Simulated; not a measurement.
**MoS2: a line through an energy map**

One line of a two-coordinate grid on MoS₂ (R3m, No. 160; 3 atoms in the cell): lattice constant a (and b) is varied, at lattice constant c = 13.30 Å.

Program: an electronic-structure code. Level of theory: DFT LDA+D3(BJ), scalar-relativistic, plane waves, PAW. These are calculated values, not measurements.

2 further runs of the same task are left out: 1 that didn't finish, 1 set aside as unsound or not needed.

### 1 Starting point

It takes space group R3m (No. 160, trigonal). Conventional cell: a = 3.094 Å, b = 3.094 Å, c = 16.966 Å, α = 90.00°, β = 90.00°, γ = 120.00°. Mo (site symmetry 3m) has 6 S at 2.37 Å as nearest neighbours. Around S (site symmetry 3m) lie 3 Mo at 2.37 Å.

Coordinates:

```cif
data_structure
_symmetry_space_group_name_H-M 'R3m:H'
_symmetry_Int_Tables_number 160
_cell_length_a 3.0939
_cell_length_b 3.0939
_cell_length_c 16.9660
_cell_angle_alpha 90.000
_cell_angle_beta 90.000
_cell_angle_gamma 120.000
_cell_volume 140.64
loop_
_atom_site_label
_atom_site_type_symbol
_atom_site_symmetry_multiplicity
_atom_site_Wyckoff_symbol
_atom_site_fract_x
_atom_site_fract_y
_atom_site_fract_z
_atom_site_occupancy
Mo1 Mo 3 a 0.66667 0.33333 0.33327 1
S1 S 3 a 0.00000 0.00000 0.24183 1
S2 S 3 a 0.33333 0.66667 0.09160 1
```

It is the result of an earlier relaxation at this level (volume 15.63 Å³/atom; gap on the mesh: 0.35 eV).

### 2 What is varied

The energy is mapped over the lattice constants a and c of the conventional cell.

The axes are (1) lattice constant a (and b): 5 values from 3.001 to 3.187 Å; (2) lattice constant c: 5 values from 13.30 to 20.63 Å.

Nothing else is relaxed (fractional coordinates fixed). Energies count from the relaxed crystal. Points are written as (first, second).

### 3 Grid point (3.001 Å, 13.30 Å)

input.yaml

```yaml
crystal:
  lattice:
    - [1.5005, 0.8663140789, 4.4338]
    - [-1.5005, 0.8663140789, 4.4338]
    - [0.0, -1.7326281578, 4.4338]
  atoms:
    - { symbol: Mo, position: [6.75998e-05, 6.75998e-05, 6.75998e-05] }
    - { symbol: S, position: [0.7581661549, 0.7581661549, 0.7581661549] }
    - { symbol: S, position: [0.5750662452, 0.5750662452, 0.5750662452] }
basis:
  ecutwfc: 420
kpoints:
  mp_grid: { grid: [12, 12, 12] }
hamiltonian:
  xc: lda
  pseudopotentials: { kind: paw, paw: { folder: soft_1 } }
  dispersion: d3bj
scf:
  occupations: { method: gaussian, width: 0.03 }
output:
  forces: true
  stress: true
  eigenvalues: true
```

The run is started by

```bash
$ dft run input.yaml --threads 1 --pin off --max-ram 2048MiB --backend cpu --events-out ev --progress --plain --runs-dir out
```

The log of the run, shortened:

```text
Warning: <dir> the record states the generating functional pbe (its physics header spells it `PBE`), which answers neither for hamiltonian.xc's functional nor for the lda family's — results may be inconsistent (PPs are generated against a specific XC)
[...]
Warning: the engine holds no damping parameters fitted to this dispersion correction and functional, so the run takes those fitted to pbe (hamiltonian.dispersion, under Limitations)
Warning: RAYON_NUM_THREADS=1 ignored (pool sized by the plan → 1); use --threads N
[...]
Pseudopotentials: kind: paw
Pseudopotential: Mo, paw, valence charge 14, recommended cutoff 420 eV (normal), <dir>
Pseudopotential: S, paw, valence charge 6, recommended cutoff 420 eV (normal), <dir>
Functional definition: SPW92
[...]
Crystal: 3 atoms, lattice volume = 34.581 Å³
Basis set: ecut = 420 eV, 651 PW (Γ), FFT grids on a1−a3, a2−a3, a3
Bands: 17, of which v1, the nominal top of the filled ones, is band 13 counted from 1 (12 counted from 0)
Symmetry: 6 space group operations
Space group: R3m (ITA 160), of the structure as read, at distance tolerance 3.3e-5 Å
k-points: 189 of 1728 (time reversal used)
[...]
SCF iter   1: F=—  HF=-6582.640420 eV  |F-HF|=—  |Δ(HF+E_count)|=         —  Δρ=7.39e-2  dr2=2.09e0  ethr=3.10e-3  ⟨swp⟩=7.1  Hψ=20920  notcnv=0
[...]
SCF iter   8: F=-6581.876333 eV  HF=-6581.876333 eV  |F-HF|=2.96e-9  |Δ(HF+E_count)|=   3.47e-8  Δρ=5.20e-6  dr2=8.98e-9  ethr=3.85e-10  ⟨swp⟩=7.8  Hψ=15564  notcnv=0
[...]
SCF converged after 8 iterations
Free energy (F): -6581.876333 eV
[...]
E sigma→0 (E₀):  -6581.876010 eV
Entropy (-TS):   -0.000646 eV (-0.215 meV/atom)
Fermi energy:    19.760193 eV
[...]
--- Forces (eV/Å), atoms counted from 1 ---
  atom   1  Mo    -0.00000000     0.00000000     0.47018759
  atom   2  S     -0.00000000     0.00000000     8.93289620
  atom   3  S     -0.00000000    -0.00000000    -9.40306942
[...]
--- Stress (GPa, compression-positive) ---
       94.653361       0.000000       0.000000
        0.000000      94.653361       0.000000
        0.000000       0.000000     156.271463
  P = ⅓ Tr σ = 115.1927 GPa (1151.927 kbar)
--- Band table (eV; the first three rows and the last of 189) ---
  k-point 0: bands = ["-41.7761", "-16.2995", "-16.0125", "-16.0125", "1.1419", "7.1580", "8.6731", "13.1863", "13.1863", "15.1514", "15.1514", "19.6321", "20.9365", "20.9365", "22.3175", "23.9300", "23.9300"]
[...]
```

Run time: 20 s. Hardware: 1 thread of Arm Neoverse N1, shared host; peak memory 0.38 GiB.

On the map this point reads 1482 meV/atom.

### 4 The run at (3.047 Å, 13.30 Å)

Edit input.yaml of step 3 so:

```diff
@@ -2,5 +2,5 @@
   lattice:
-    - [1.5005, 0.8663140789, 4.4338]
-    - [-1.5005, 0.8663140789, 4.4338]
-    - [0.0, -1.7326281578, 4.4338]
+    - [1.52375, 0.8797374727, 4.4338]
+    - [-1.52375, 0.8797374727, 4.4338]
+    - [0.0, -1.7594749454, 4.4338]
   atoms:
```

The run is started by

```bash
$ dft run input.yaml --threads 1 --pin off --max-ram 2048MiB --backend cpu --events-out ev --progress --plain --runs-dir out
```

The log of the run, shortened:

```text
Warning: <dir> the record states the generating functional pbe (its physics header spells it `PBE`), which answers neither for hamiltonian.xc's functional nor for the lda family's — results may be inconsistent (PPs are generated against a specific XC)
[...]
Warning: the engine holds no damping parameters fitted to this dispersion correction and functional, so the run takes those fitted to pbe (hamiltonian.dispersion, under Limitations)
Warning: RAYON_NUM_THREADS=1 ignored (pool sized by the plan → 1); use --threads N
[...]
[... 4 set-up lines as earlier in the session ...]
[...]
Crystal: 3 atoms, lattice volume = 35.661 Å³
Basis set: ecut = 420 eV, 675 PW (Γ), FFT grids on a1−a3, a2−a3, a3
Bands: 17, of which v1, the nominal top of the filled ones, is band 13 counted from 1 (12 counted from 0)
[... 2 set-up lines as earlier in the session ...]
k-points: 189 of 1728 (time reversal used)
[...]
SCF iter   1: F=—  HF=-6583.178803 eV  |F-HF|=—  |Δ(HF+E_count)|=         —  Δρ=7.22e-2  dr2=1.97e0  ethr=3.10e-3  ⟨swp⟩=7.0  Hψ=20910  notcnv=0
[...]
SCF iter   8: F=-6582.456092 eV  HF=-6582.456092 eV  |F-HF|=1.32e-9  |Δ(HF+E_count)|=   6.68e-8  Δρ=3.16e-6  dr2=2.52e-9  ethr=3.85e-10  ⟨swp⟩=5.7  Hψ=12320  notcnv=0
[...]
SCF converged after 8 iterations
Free energy (F): -6582.456092 eV
[...]
E sigma→0 (E₀):  -6582.455779 eV
Entropy (-TS):   -0.000626 eV (-0.209 meV/atom)
Fermi energy:    18.956802 eV
[...]
--- Forces (eV/Å), atoms counted from 1 ---
  atom   1  Mo    -0.00000000     0.00000000     0.52719626
  atom   2  S      0.00000000    -0.00000000     7.93043439
  atom   3  S      0.00000000     0.00000000    -8.45761957
[...]
--- Stress (GPa, compression-positive) ---
       77.824975       0.000000      -0.000000
        0.000000      77.824975      -0.000000
        0.000000      -0.000000     138.940599
  P = ⅓ Tr σ = 98.1968 GPa (981.968 kbar)
--- Band table (eV; the first three rows and the last of 189) ---
  k-point 0: bands = ["-42.4629", "-16.9119", "-16.7239", "-16.7239", "0.6523", "6.5548", "8.2402", "12.5838", "12.5838", "14.4964", "14.4964", "19.1081", "20.1647", "20.1647", "21.5757", "23.0904", "23.0904"]
[...]
```

It took 23 s on 1 thread of Arm Neoverse N1, shared host; peak memory 0.38 GiB.

On the map this point reads 1289 meV/atom.

### 5 The run at (3.094 Å, 13.30 Å)

Edit input.yaml of step 4 so:

```diff
@@ -2,5 +2,5 @@
   lattice:
-    - [1.52375, 0.8797374727, 4.4338]
-    - [-1.52375, 0.8797374727, 4.4338]
-    - [0.0, -1.7594749454, 4.4338]
+    - [1.5469324036, 0.8931218396, 4.4338]
+    - [-1.5469324036, 0.8931218396, 4.4338]
+    - [0.0, -1.7862436792, 4.4338]
   atoms:
```

The run is started by

```bash
$ dft run input.yaml --threads 1 --pin off --max-ram 2048MiB --backend cpu --events-out ev --progress --plain --runs-dir out
```

The log of the run, shortened:

```text
Warning: <dir> the record states the generating functional pbe (its physics header spells it `PBE`), which answers neither for hamiltonian.xc's functional nor for the lda family's — results may be inconsistent (PPs are generated against a specific XC)
[...]
Warning: the engine holds no damping parameters fitted to this dispersion correction and functional, so the run takes those fitted to pbe (hamiltonian.dispersion, under Limitations)
Warning: RAYON_NUM_THREADS=1 ignored (pool sized by the plan → 1); use --threads N
[...]
[... 4 set-up lines as earlier in the session ...]
[...]
Crystal: 3 atoms, lattice volume = 36.754 Å³
Basis set: ecut = 420 eV, 711 PW (Γ), FFT grids on a1−a3, a2−a3, a3
Bands: 17, of which v1, the nominal top of the filled ones, is band 13 counted from 1 (12 counted from 0)
[... 2 set-up lines as earlier in the session ...]
k-points: 189 of 1728 (time reversal used)
[...]
SCF iter   1: F=—  HF=-6583.625308 eV  |F-HF|=—  |Δ(HF+E_count)|=         —  Δρ=7.09e-2  dr2=1.90e0  ethr=3.10e-3  ⟨swp⟩=6.7  Hψ=20634  notcnv=0
[...]
SCF iter   8: F=-6582.936120 eV  HF=-6582.936120 eV  |F-HF|=1.61e-8  |Δ(HF+E_count)|=   5.33e-8  Δρ=8.60e-6  dr2=3.33e-8  ethr=3.85e-10  ⟨swp⟩=8.4  Hψ=16729  notcnv=0
[...]
SCF converged after 8 iterations
Free energy (F): -6582.936120 eV
[...]
E sigma→0 (E₀):  -6582.935826 eV
Entropy (-TS):   -0.000587 eV (-0.196 meV/atom)
Fermi energy:    18.221728 eV
[...]
--- Forces (eV/Å), atoms counted from 1 ---
  atom   1  Mo     0.00000000     0.00000000     0.55341935
  atom   2  S     -0.00000000    -0.00000000     6.97247405
  atom   3  S      0.00000000    -0.00000000    -7.52582244
[...]
--- Stress (GPa, compression-positive) ---
       63.363968       0.000000       0.000000
        0.000000      63.363968       0.000000
        0.000000       0.000000     122.553587
  P = ⅓ Tr σ = 83.0938 GPa (830.938 kbar)
--- Band table (eV; the first three rows and the last of 189) ---
  k-point 0: bands = ["-43.1218", "-17.5058", "-17.3992", "-17.3992", "0.1861", "5.9791", "7.8331", "12.0139", "12.0139", "13.8749", "13.8749", "18.5853", "19.4290", "19.4290", "20.8433", "22.2882", "22.2882"]
[...]
```

Run time: 21 s. Hardware: 1 thread of Arm Neoverse N1, shared host; peak memory 0.38 GiB.

On the map this point reads 1129 meV/atom.

(Continued in part 2 of 2.)
